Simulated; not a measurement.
**C₈H₁₄ClNOTi: a spread of methods and bases**

Aim: run C₈H₁₄ClNOTi under a spread of inputs, and see what each costs and gives.

Computed with an electronic-structure code, Gaussian basis. Level: the settings change from run to run.

## Step 1: The geometry

An earlier PBE0-D4 in a triple-zeta def2 set relaxation fixed the geometry.

26 atoms, charge 0, spin multiplicity 1.

Atoms are counted from 1 here; the program's logs count them from 0.

Bond lengths: C1–O2 1.386 Å, C1–H13 1.095 Å, C1–H14 1.095 Å, C1–H15 1.097 Å, O2–Ti3 1.773 Å, Ti3–Cl4 2.282 Å, Ti3–N5 1.883 Å, Ti3–C8 2.412 Å, Ti3–C9 2.373 Å, Ti3–C10 2.361 Å, Ti3–C11 2.366 Å, Ti3–C12 2.419 Å, N5–C6 1.440 Å, N5–C7 1.439 Å, C6–H16 1.099 Å, C6–H17 1.089 Å, C6–H18 1.101 Å, C7–H19 1.098 Å and more. Angles: O2–C1–H13 109.9°, O2–C1–H14 110.3°, O2–C1–H15 111.2°, H13–C1–H14 108.4°, H13–C1–H15 108.3°, H14–C1–H15 108.6°, C1–O2–Ti3 152.8°, O2–Ti3–Cl4 106.2°, O2–Ti3–N5 101.8°, O2–Ti3–C8 116.8°, O2–Ti3–C9 144.0°, O2–Ti3–C10 122.1°, O2–Ti3–C11 90.0°, O2–Ti3–C12 87.9°, Cl4–Ti3–N5 101.9°, Cl4–Ti3–C8 84.5°, Cl4–Ti3–C9 93.6°, Cl4–Ti3–C10 127.5° and more.

As a file:

```xyz
26

C     2.6040    1.2551    1.1418
O     1.2499    1.0111    0.9752
Ti   -0.1349   -0.0518    0.6630
Cl   -1.3642   -0.0761    2.5849
N    -1.1969    1.0196   -0.4639
C    -0.7856    2.2550   -1.0783
C    -2.5052    0.6018   -0.8924
C     0.1752   -2.4032    1.1042
C    -0.7646   -2.2581    0.0566
C    -0.1050   -1.6819   -1.0453
C     1.2346   -1.4464   -0.6702
C     1.4084   -1.9146    0.6525
H     2.8695    2.2154    0.6868
H     2.8533    1.2977    2.2071
H     3.2100    0.4709    0.6715
H    -1.5085    3.0537   -0.8615
H     0.1880    2.5659   -0.7023
H    -0.7234    2.1597   -2.1732
H    -3.2495    1.3758   -0.6611
H    -2.5431    0.4174   -1.9773
H    -2.8188   -0.3071   -0.3764
H    -0.0395   -2.7750    2.0935
H    -1.8090   -2.5272    0.1096
H    -0.5507   -1.4291   -1.9951
H     1.9900   -0.9779   -1.2843
H     2.3159   -1.8507    1.2345
```

## Step 2: revPBE0/cc-pVTZ-DK

This run has charge +1, multiplicity 2, coordinates scaled by 0.92, D3(BJ) dispersion.

The input, in.yaml:

```yaml
crystal:
  periodic: [false, false, false]
  atoms:
    - {symbol: C, position_ang: [2.395680, 1.154663, 1.050495]}
    - {symbol: O, position_ang: [1.149928, 0.930258, 0.897177]}
    - {symbol: Ti, position_ang: [-0.124095, -0.047684, 0.609925]}
    - {symbol: Cl, position_ang: [-1.255034, -0.070049, 2.378122]}
    - {symbol: N, position_ang: [-1.101141, 0.938060, -0.426785]}
    - {symbol: C, position_ang: [-0.722791, 2.074599, -0.992022]}
    - {symbol: C, position_ang: [-2.304813, 0.553615, -0.821005]}
    - {symbol: C, position_ang: [0.161218, -2.210929, 1.015896]}
    - {symbol: C, position_ang: [-0.703427, -2.077465, 0.052031]}
    - {symbol: C, position_ang: [-0.096561, -1.547365, -0.961678]}
    - {symbol: C, position_ang: [1.135837, -1.330660, -0.616583]}
    - {symbol: C, position_ang: [1.295698, -1.761410, 0.600322]}
    - {symbol: H, position_ang: [2.639961, 2.038132, 0.631874]}
    - {symbol: H, position_ang: [2.625025, 1.193843, 2.030504]}
    - {symbol: H, position_ang: [2.953214, 0.433260, 0.617811]}
    - {symbol: H, position_ang: [-1.387781, 2.809437, -0.792614]}
    - {symbol: H, position_ang: [0.172955, 2.360628, -0.646136]}
    - {symbol: H, position_ang: [-0.665570, 1.986908, -1.999317]}
    - {symbol: H, position_ang: [-2.989531, 1.265697, -0.608170]}
    - {symbol: H, position_ang: [-2.339656, 0.384002, -1.819093]}
    - {symbol: H, position_ang: [-2.593339, -0.282524, -0.346302]}
    - {symbol: H, position_ang: [-0.036347, -2.553012, 1.926019]}
    - {symbol: H, position_ang: [-1.664248, -2.324979, 0.100856]}
    - {symbol: H, position_ang: [-0.506612, -1.314748, -1.835507]}
    - {symbol: H, position_ang: [1.830755, -0.899644, -1.181565]}
    - {symbol: H, position_ang: [2.130667, -1.702615, 1.135733]}
basis:
  gaussian: {orbitals: cc-pVTZ-DK}
total_charge: 1
magnetization: {spin_polarized: true, initial_magnetization: 1}
hamiltonian: {xc: {name: revPBE0}, dispersion: d3bj}
output: {forces: true}
```

The run is started by

```
> dft run in.yaml --threads 11 --pin off --events-out ev --progress --plain --max-ram 110592MiB --backend cuda --devices 0, --max-vram 75GiB
```

Standard output (excerpt; [...] marks lines left out):

```text
Functional definition: revPBE0
  name "revPBE0"
  cite "Zhang & Yang, Phys. Rev. Lett. 80, 890 (1998) doi:10.1103/PhysRevLett.80.890"
  cite "Adamo & Barone, J. Chem. Phys. 110, 6158 (1999) doi:10.1063/1.478522"
  cite "Perdew, Burke & Ernzerhof, Phys. Rev. Lett. 77, 3865 (1996) doi:10.1103/PhysRevLett.77.3865"
[...]
3459 factors; their error is unknown
[...]
mean field -47846.81819587 eV, -1758.3381369600 hartree, gradient 3.1e-5 eV, S^2 0.762608; 2 other end points of the search recorded, 0 dependent functions left out
[...]
reference -47846.81825276 eV, -1758.3381390508 hartree; 58, 57 occupied and 540, 541 virtual orbitals, 3459 factors
Total energy: -47848.90709200 eV, -1758.4149024767 hartree
Relativity: scalar
Atom 0 at     2.395680     1.154663     1.050495 Å, force     2.578051     0.698505     0.357070 eV/Å
Atom 1 at     1.149928     0.930258     0.897177 Å, force    -2.475549     1.609539     0.139269 eV/Å
Atom 2 at    -0.124095    -0.047684     0.609925 Å, force     1.083068    -4.453701     4.171980 eV/Å
Atom 3 at    -1.255034    -0.070049     2.378122 Å, force    -1.598746     0.261307     2.296116 eV/Å
Atom 4 at    -1.101141     0.938060    -0.426785 Å, force    -1.014695     1.063349    -2.335982 eV/Å
Atom 5 at    -0.722791     2.074599    -0.992022 Å, force     1.130268     1.650956    -0.123339 eV/Å
[...]
Atom 10 at     1.135837    -1.330660    -0.616583 Å, force     4.102859     1.190044    -2.848564 eV/Å
Atom 11 at     1.295698    -1.761410     0.600322 Å, force     4.955428     0.031851     1.364086 eV/Å
Atom 12 at     2.639961     2.038132     0.631874 Å, force     1.166561     3.295291    -1.489594 eV/Å
Atom 13 at     2.625025     1.193843     2.030504 Å, force     1.080746     0.212967     3.630786 eV/Å
Atom 14 at     2.953214     0.433260     0.617811 Å, force     2.227402    -2.542148    -1.553916 eV/Å
Atom 15 at    -1.387781     2.809437    -0.792614 Å, force    -2.441231     2.711526     0.539014 eV/Å
Atom 16 at     0.172955     2.360628    -0.646136 Å, force     3.344200     1.308539     1.062264 eV/Å
Atom 17 at    -0.665570     1.986908    -1.999317 Å, force     0.083245    -0.295399    -3.590094 eV/Å
Atom 18 at    -2.989531     1.265697    -0.608170 Å, force    -2.560179     2.576349     0.596955 eV/Å
Atom 19 at    -2.339656     0.384002    -1.819093 Å, force    -0.109222    -0.501794    -3.489452 eV/Å
Atom 20 at    -2.593339    -0.282524    -0.346302 Å, force    -1.288977    -3.149069     1.589524 eV/Å
Atom 21 at    -0.036347    -2.553012     1.926019 Å, force    -0.763435    -1.556684     3.645541 eV/Å
Atom 22 at    -1.664248    -2.324979     0.100856 Å, force    -3.853186    -1.070273     0.203961 eV/Å
Atom 23 at    -0.506612    -1.314748    -1.835507 Å, force    -1.582635     0.714595    -3.642096 eV/Å
Atom 24 at     1.830755    -0.899644    -1.181565 Å, force     2.833652     1.665403    -2.283517 eV/Å
Atom 25 at     2.130667    -1.702615     1.135733 Å, force     3.380726     0.198232     2.135168 eV/Å
Dipole moment:     0.006083     0.348158    -0.871883 e Å
```

Wall time 6.5 s (1 × H100 with 11 threads of AMD EPYC 7R13, shared host); peak host memory 1.7 GiB.

Largest force 6.198 eV/Å, ⟨S²⟩ 0.763.

## Step 3: r2SCAN50/cc-pVTZ-DK

This run has D3(BJ) with three-body dispersion, high accuracy.

The input, in.yaml:

```yaml
crystal:
  periodic: [false, false, false]
  atoms:
    - {symbol: C, position_ang: [2.604000, 1.255068, 1.141843]}
    - {symbol: O, position_ang: [1.249921, 1.011150, 0.975193]}
    - {symbol: Ti, position_ang: [-0.134885, -0.051830, 0.662962]}
    - {symbol: Cl, position_ang: [-1.364167, -0.076140, 2.584916]}
    - {symbol: N, position_ang: [-1.196893, 1.019630, -0.463897]}
    - {symbol: C, position_ang: [-0.785642, 2.254999, -1.078284]}
    - {symbol: C, position_ang: [-2.505232, 0.601756, -0.892397]}
    - {symbol: C, position_ang: [0.175237, -2.403184, 1.104235]}
    - {symbol: C, position_ang: [-0.764594, -2.258114, 0.056556]}
    - {symbol: C, position_ang: [-0.104958, -1.681918, -1.045302]}
    - {symbol: C, position_ang: [1.234605, -1.446370, -0.670199]}
    - {symbol: C, position_ang: [1.408367, -1.914576, 0.652524]}
    - {symbol: H, position_ang: [2.869522, 2.215360, 0.686820]}
    - {symbol: H, position_ang: [2.853288, 1.297655, 2.207069]}
    - {symbol: H, position_ang: [3.210015, 0.470935, 0.671533]}
    - {symbol: H, position_ang: [-1.508457, 3.053735, -0.861537]}
    - {symbol: H, position_ang: [0.187994, 2.565900, -0.702322]}
    - {symbol: H, position_ang: [-0.723445, 2.159683, -2.173170]}
    - {symbol: H, position_ang: [-3.249490, 1.375758, -0.661054]}
    - {symbol: H, position_ang: [-2.543104, 0.417393, -1.977275]}
    - {symbol: H, position_ang: [-2.818847, -0.307091, -0.376415]}
    - {symbol: H, position_ang: [-0.039507, -2.775013, 2.093499]}
    - {symbol: H, position_ang: [-1.808965, -2.527151, 0.109626]}
    - {symbol: H, position_ang: [-0.550666, -1.429074, -1.995116]}
    - {symbol: H, position_ang: [1.989951, -0.977874, -1.284310]}
    - {symbol: H, position_ang: [2.315942, -1.850669, 1.234492]}
basis:
  gaussian: {orbitals: cc-pVTZ-DK}
hamiltonian: {xc: {name: r2SCAN50}, dispersion: d3bjatm}
accuracy: high
output: {forces: true}
```

Same command.

Standard output (excerpt; [...] marks lines left out):

```text
Functional definition: r2SCAN50
  name "r2SCAN50"
  cite "Bursch, Neugebauer, Ehlert & Grimme, J. Chem. Phys. 156, 134105 (2022) doi:10.1063/5.0086040"
  cite "Furness, Kaplan, Ning, Perdew & Sun, J. Phys. Chem. Lett. 11, 8208 (2020) doi:10.1021/acs.jpclett.0c02405"
  cite "Furness, Kaplan, Ning, Perdew & Sun, J. Phys. Chem. Lett. 11, 9248 (2020) doi:10.1021/acs.jpclett.0c03077"
  parent r2scan
[...]
11144 factors; integrals over basis functions are off by at most 8.5e-8 eV
[...]
mean field -47858.31837769 eV, -1758.7607608469 hartree, gradient 9.9e-8 eV, S^2 0.000000; 0 other end points of the search recorded, 0 dependent functions left out
[...]
reference -47858.31837893 eV, -1758.7607608924 hartree; 58, 58 occupied and 540, 540 virtual orbitals, 11144 factors
Total energy: -47858.68082479 eV, -1758.7740805321 hartree
Relativity: scalar
[...]
Atom 16 at     0.187994     2.565900    -0.702322 Å, force    -0.303123    -0.109724    -0.108341 eV/Å
Atom 17 at    -0.723445     2.159683    -2.173170 Å, force    -0.021780     0.016207     0.346029 eV/Å
Atom 18 at    -3.249490     1.375758    -0.661054 Å, force     0.241568    -0.241436    -0.070264 eV/Å
Atom 19 at    -2.543104     0.417393    -1.977275 Å, force     0.025948     0.053241     0.337193 eV/Å
Atom 20 at    -2.818847    -0.307091    -0.376415 Å, force     0.099913     0.269057    -0.154004 eV/Å
Atom 21 at    -0.039507    -2.775013     2.093499 Å, force     0.071072     0.126299    -0.328798 eV/Å
Atom 22 at    -1.808965    -2.527151     0.109626 Å, force     0.345693     0.089789    -0.019323 eV/Å
Atom 23 at    -0.550666    -1.429074    -1.995116 Å, force     0.143268    -0.071116     0.323738 eV/Å
Atom 24 at     1.989951    -0.977874    -1.284310 Å, force    -0.251719    -0.151640     0.209084 eV/Å
Atom 25 at     2.315942    -1.850669     1.234492 Å, force    -0.304632    -0.009045    -0.191251 eV/Å
Dipole moment:     0.461274    -0.065844    -0.688054 e Å
```

Wall time 20 s (1 × H100 with 11 threads of AMD EPYC 7R13, shared host); peak host memory 3.4 GiB.

Largest force 0.382 eV/Å, dipole 3.99 D.

## Step 4: wB97X/cc-pVDZ

This run has multiplicity 3, atoms shaken by 0.03 Å, the search for lower states set to off.

The input, in.yaml:

```yaml
crystal:
  periodic: [false, false, false]
  atoms:
    - {symbol: C, position_ang: [2.575335, 1.262223, 1.148779]}
    - {symbol: O, position_ang: [1.227261, 0.986712, 0.995634]}
    - {symbol: Ti, position_ang: [-0.106879, -0.038966, 0.674123]}
    - {symbol: Cl, position_ang: [-1.349034, -0.074185, 2.537424]}
    - {symbol: N, position_ang: [-1.157416, 1.059120, -0.466054]}
    - {symbol: C, position_ang: [-0.814144, 2.262034, -1.074520]}
    - {symbol: C, position_ang: [-2.472239, 0.607001, -0.921004]}
    - {symbol: C, position_ang: [0.184006, -2.479256, 1.125203]}
    - {symbol: C, position_ang: [-0.783005, -2.214514, 0.016752]}
    - {symbol: C, position_ang: [-0.086913, -1.677633, -1.037513]}
    - {symbol: C, position_ang: [1.209735, -1.448652, -0.736502]}
    - {symbol: C, position_ang: [1.432168, -1.892998, 0.646584]}
    - {symbol: H, position_ang: [2.853848, 2.217657, 0.675239]}
    - {symbol: H, position_ang: [2.809278, 1.291166, 2.192616]}
    - {symbol: H, position_ang: [3.219333, 0.440839, 0.641578]}
    - {symbol: H, position_ang: [-1.553454, 3.025608, -0.861587]}
    - {symbol: H, position_ang: [0.215111, 2.585841, -0.667274]}
    - {symbol: H, position_ang: [-0.725752, 2.083023, -2.148439]}
    - {symbol: H, position_ang: [-3.240190, 1.346382, -0.649362]}
    - {symbol: H, position_ang: [-2.585768, 0.398062, -1.999420]}
    - {symbol: H, position_ang: [-2.822183, -0.329005, -0.369981]}
    - {symbol: H, position_ang: [-0.015910, -2.800827, 2.109967]}
    - {symbol: H, position_ang: [-1.837112, -2.582504, 0.098430]}
    - {symbol: H, position_ang: [-0.546922, -1.397715, -1.972563]}
    - {symbol: H, position_ang: [1.981072, -0.975712, -1.303512]}
    - {symbol: H, position_ang: [2.336176, -1.807542, 1.234882]}
basis:
  gaussian: {orbitals: cc-pVDZ}
magnetization: {spin_polarized: true, initial_magnetization: 2}
hamiltonian: {xc: {name: wB97X}}
scf: {lower_state_search: off}
output: {forces: true}
```

Launched as before.

Standard output (excerpt; [...] marks lines left out):

```text
Functional definition: wB97X
  name "wB97X"
  cite "Chai & Head-Gordon, J. Chem. Phys. 128, 084106 (2008) doi:10.1063/1.2834918"
  cite "Becke, J. Chem. Phys. 107, 8554 (1997) doi:10.1063/1.475007"
[...]
  # The coefficients of nought are those of the uniform gas.
[...]
      + exact_x_lr(omega)
[...]
      + integral(e_c_pw_opposite_spin*poly(b97_u_opposite, 1, cos1, cos2, cos3, cos4))
[...]
2572 factors; integrals over basis functions are off by at most 1.2e-3 eV
795 factors; integrals over basis functions are off by at most 3.8e-6 eV
[...]
mean field -47698.06498633 eV, -1752.8715573378 hartree, gradient 2.9e-6 eV, S^2 2.007171; 0 other end points of the search recorded, 0 dependent functions left out
[...]
reference -47698.06491352 eV, -1752.8715546621 hartree; 59, 57 occupied and 212, 214 virtual orbitals, 2572 factors
Total energy: -47698.06491352 eV, -1752.8715546621 hartree
[...]
Atom 18 at    -3.240190     1.346382    -0.649362 Å, force     0.011361     0.389186    -0.111992 eV/Å
Atom 19 at    -2.585768     0.398062    -1.999420 Å, force     0.569616     0.240001    -0.053801 eV/Å
Atom 20 at    -2.822183    -0.329005    -0.369981 Å, force     0.766079     0.933920    -0.564020 eV/Å
Atom 21 at    -0.015910    -2.800827     2.109967 Å, force    -0.367463    -0.537593     1.168345 eV/Å
Atom 22 at    -1.837112    -2.582504     0.098430 Å, force     0.835800     0.553795    -0.410756 eV/Å
Atom 23 at    -0.546922    -1.397715    -1.972563 Å, force    -0.178525    -0.027344    -0.547651 eV/Å
Atom 24 at     1.981072    -0.975712    -1.303512 Å, force     0.425839     0.340280    -0.734665 eV/Å
Atom 25 at     2.336176    -1.807542     1.234882 Å, force     0.347522     0.028121     0.021304 eV/Å
Dipole moment:    -0.019888     0.646347    -1.226239 e Å
Checks for a lower state left out: stability, starts, cluster_reference, orbital_swaps, neighbouring_geometries, increment
```

Run time: 5.5 s. Hardware: 1 × H100 with 11 threads of AMD EPYC 7R13, shared host; peak host memory 1.3 GiB.

Largest force 6.270 eV/Å, dipole 6.66 D, ⟨S²⟩ 2.007.

## Step 5: revPBE/cc-pVTZ

Options: multiplicity 3, coordinates scaled by 0.96, D3(BJ) with three-body dispersion.

The input, in.yaml:

```yaml
crystal:
  periodic: [false, false, false]
  atoms:
    - {symbol: C, position_ang: [2.499840, 1.204866, 1.096169]}
    - {symbol: O, position_ang: [1.199924, 0.970704, 0.936185]}
    - {symbol: Ti, position_ang: [-0.129490, -0.049757, 0.636443]}
    - {symbol: Cl, position_ang: [-1.309601, -0.073095, 2.481519]}
    - {symbol: N, position_ang: [-1.149017, 0.978845, -0.445341]}
    - {symbol: C, position_ang: [-0.754216, 2.164799, -1.035153]}
    - {symbol: C, position_ang: [-2.405023, 0.577685, -0.856701]}
    - {symbol: C, position_ang: [0.168228, -2.307056, 1.060066]}
    - {symbol: C, position_ang: [-0.734010, -2.167790, 0.054294]}
    - {symbol: C, position_ang: [-0.100760, -1.614641, -1.003490]}
    - {symbol: C, position_ang: [1.185221, -1.388515, -0.643391]}
    - {symbol: C, position_ang: [1.352033, -1.837993, 0.626423]}
    - {symbol: H, position_ang: [2.754741, 2.126746, 0.659347]}
    - {symbol: H, position_ang: [2.739156, 1.245749, 2.118787]}
    - {symbol: H, position_ang: [3.081615, 0.452098, 0.644672]}
    - {symbol: H, position_ang: [-1.448119, 2.931586, -0.827076]}
    - {symbol: H, position_ang: [0.180474, 2.463264, -0.674229]}
    - {symbol: H, position_ang: [-0.694507, 2.073296, -2.086243]}
    - {symbol: H, position_ang: [-3.119510, 1.320727, -0.634612]}
    - {symbol: H, position_ang: [-2.441380, 0.400697, -1.898184]}
    - {symbol: H, position_ang: [-2.706093, -0.294807, -0.361359]}
    - {symbol: H, position_ang: [-0.037927, -2.664012, 2.009759]}
    - {symbol: H, position_ang: [-1.736607, -2.426065, 0.105241]}
    - {symbol: H, position_ang: [-0.528639, -1.371911, -1.915312]}
    - {symbol: H, position_ang: [1.910353, -0.938759, -1.232938]}
    - {symbol: H, position_ang: [2.223305, -1.776642, 1.185112]}
basis:
  gaussian: {orbitals: cc-pVTZ}
magnetization: {spin_polarized: true, initial_magnetization: 2}
hamiltonian: {xc: {name: revPBE}, dispersion: d3bjatm}
output: {forces: true}
```

The command is unchanged.

Standard output (excerpt; [...] marks lines left out):

```text
Functional definition: revPBE
  name "revPBE"
  cite "Zhang & Yang, Phys. Rev. Lett. 80, 890 (1998) doi:10.1103/PhysRevLett.80.890"
  cite "Perdew, Burke & Ernzerhof, Phys. Rev. Lett. 77, 3865 (1996) doi:10.1103/PhysRevLett.77.3865"
[...]
3274 factors; their error is unknown
[...]
mean field -47694.80693081 eV, -1752.7518260061 hartree, gradient 1.2e-5 eV, S^2 2.004119; 10 other end points of the search recorded, 0 dependent functions left out
[...]
reference -47694.80705248 eV, -1752.7518304772 hartree; 59, 57 occupied and 539, 541 virtual orbitals, 3274 factors
Total energy: -47697.02541400 eV, -1752.8333537596 hartree
Atom 0 at     2.499840     1.204866     1.096169 Å, force     0.664327     0.334891     0.121589 eV/Å
Atom 1 at     1.199924     0.970704     0.936185 Å, force     0.335938     2.330092     0.647999 eV/Å
[...]
Atom 16 at     0.180474     2.463264    -0.674229 Å, force     1.687466     0.568650     0.582665 eV/Å
Atom 17 at    -0.694507     2.073296    -2.086243 Å, force     0.049367    -0.110260    -1.904818 eV/Å
Atom 18 at    -3.119510     1.320727    -0.634612 Å, force    -1.452789     1.383514     0.184448 eV/Å
Atom 19 at    -2.441380     0.400697    -1.898184 Å, force    -0.017924    -0.238568    -1.755422 eV/Å
Atom 20 at    -2.706093    -0.294807    -0.361359 Å, force    -0.516064    -1.550640     0.815793 eV/Å
Atom 21 at    -0.037927    -2.664012     2.009759 Å, force    -0.383190    -0.784403     1.802096 eV/Å
Atom 22 at    -1.736607    -2.426065     0.105241 Å, force    -1.888868    -0.543096     0.074101 eV/Å
Atom 23 at    -0.528639    -1.371911    -1.915312 Å, force    -0.765839     0.340282    -1.829195 eV/Å
Atom 24 at     1.910353    -0.938759    -1.232938 Å, force     1.397707     0.810401    -1.143096 eV/Å
Atom 25 at     2.223305    -1.776642     1.185112 Å, force     1.675349     0.135465     1.053169 eV/Å
Dipole moment:     0.097153     0.271554    -0.860842 e Å
```

Wall time 14 s (1 × H100 with 11 threads of AMD EPYC 7R13, shared host); peak host memory 1.8 GiB.

Largest force 6.361 eV/Å, dipole 4.36 D, ⟨S²⟩ 2.004.

## Step 6: wPBEh/def2-mTZVP

Options: coordinates scaled by 0.92, a point charge of -1.00 e beside it.

The input, in.yaml:

```yaml
crystal:
  periodic: [false, false, false]
  atoms:
    - {symbol: C, position_ang: [2.395680, 1.154663, 1.050495]}
    - {symbol: O, position_ang: [1.149928, 0.930258, 0.897177]}
    - {symbol: Ti, position_ang: [-0.124095, -0.047684, 0.609925]}
    - {symbol: Cl, position_ang: [-1.255034, -0.070049, 2.378122]}
    - {symbol: N, position_ang: [-1.101141, 0.938060, -0.426785]}
    - {symbol: C, position_ang: [-0.722791, 2.074599, -0.992022]}
    - {symbol: C, position_ang: [-2.304813, 0.553615, -0.821005]}
    - {symbol: C, position_ang: [0.161218, -2.210929, 1.015896]}
    - {symbol: C, position_ang: [-0.703427, -2.077465, 0.052031]}
    - {symbol: C, position_ang: [-0.096561, -1.547365, -0.961678]}
    - {symbol: C, position_ang: [1.135837, -1.330660, -0.616583]}
    - {symbol: C, position_ang: [1.295698, -1.761410, 0.600322]}
    - {symbol: H, position_ang: [2.639961, 2.038132, 0.631874]}
    - {symbol: H, position_ang: [2.625025, 1.193843, 2.030504]}
    - {symbol: H, position_ang: [2.953214, 0.433260, 0.617811]}
    - {symbol: H, position_ang: [-1.387781, 2.809437, -0.792614]}
    - {symbol: H, position_ang: [0.172955, 2.360628, -0.646136]}
    - {symbol: H, position_ang: [-0.665570, 1.986908, -1.999317]}
    - {symbol: H, position_ang: [-2.989531, 1.265697, -0.608170]}
    - {symbol: H, position_ang: [-2.339656, 0.384002, -1.819093]}
    - {symbol: H, position_ang: [-2.593339, -0.282524, -0.346302]}
    - {symbol: H, position_ang: [-0.036347, -2.553012, 1.926019]}
    - {symbol: H, position_ang: [-1.664248, -2.324979, 0.100856]}
    - {symbol: H, position_ang: [-0.506612, -1.314748, -1.835507]}
    - {symbol: H, position_ang: [1.830755, -0.899644, -1.181565]}
    - {symbol: H, position_ang: [2.130667, -1.702615, 1.135733]}
basis:
  gaussian: {orbitals: def2-mTZVP, point_charges: [{charge: -1.00, position_ang: [5.787, -0.465, 0.200]}]}
hamiltonian: {xc: {name: wPBEh}}
```

The command is unchanged.

Standard output (excerpt; [...] marks lines left out):

```text
Functional definition: wPBEh
  name "wPBEh"
  cite "Heyd, Scuseria & Ernzerhof, J. Chem. Phys. 118, 8207 (2003) doi:10.1063/1.1564060"
  cite "Krukau, Vydrov, Izmaylov & Scuseria, J. Chem. Phys. 125, 224106 (2006) doi:10.1063/1.2404663"
  cite "Heyd & Scuseria, J. Chem. Phys. 120, 7274 (2004) doi:10.1063/1.1668634"
  cite "Ernzerhof & Perdew, J. Chem. Phys. 109, 3313 (1998) doi:10.1063/1.476928"
  cite "Perdew, Burke & Ernzerhof, Phys. Rev. Lett. 77, 3865 (1996) doi:10.1103/PhysRevLett.77.3865"
  parent pbe
[...]
3026 factors; their error is unknown
205 factors; integrals over basis functions are off by at most 2.0e-7 eV
[...]
mean field -47679.12913149 eV, -1752.1756775079 hartree, gradient 3.1e-5 eV, S^2 0.000000; 0 other end points of the search recorded, 0 dependent functions left out
reference -47679.12919272 eV, -1752.1756797581 hartree; 58, 58 occupied and 234, 234 virtual orbitals, 3026 factors
Total energy: -47679.12919272 eV, -1752.1756797581 hartree
```

Run time: 1.9 s. Hardware: 1 × H100 with 11 threads of AMD EPYC 7R13, shared host; peak host memory 0.94 GiB.

[end of part 1 of 2]
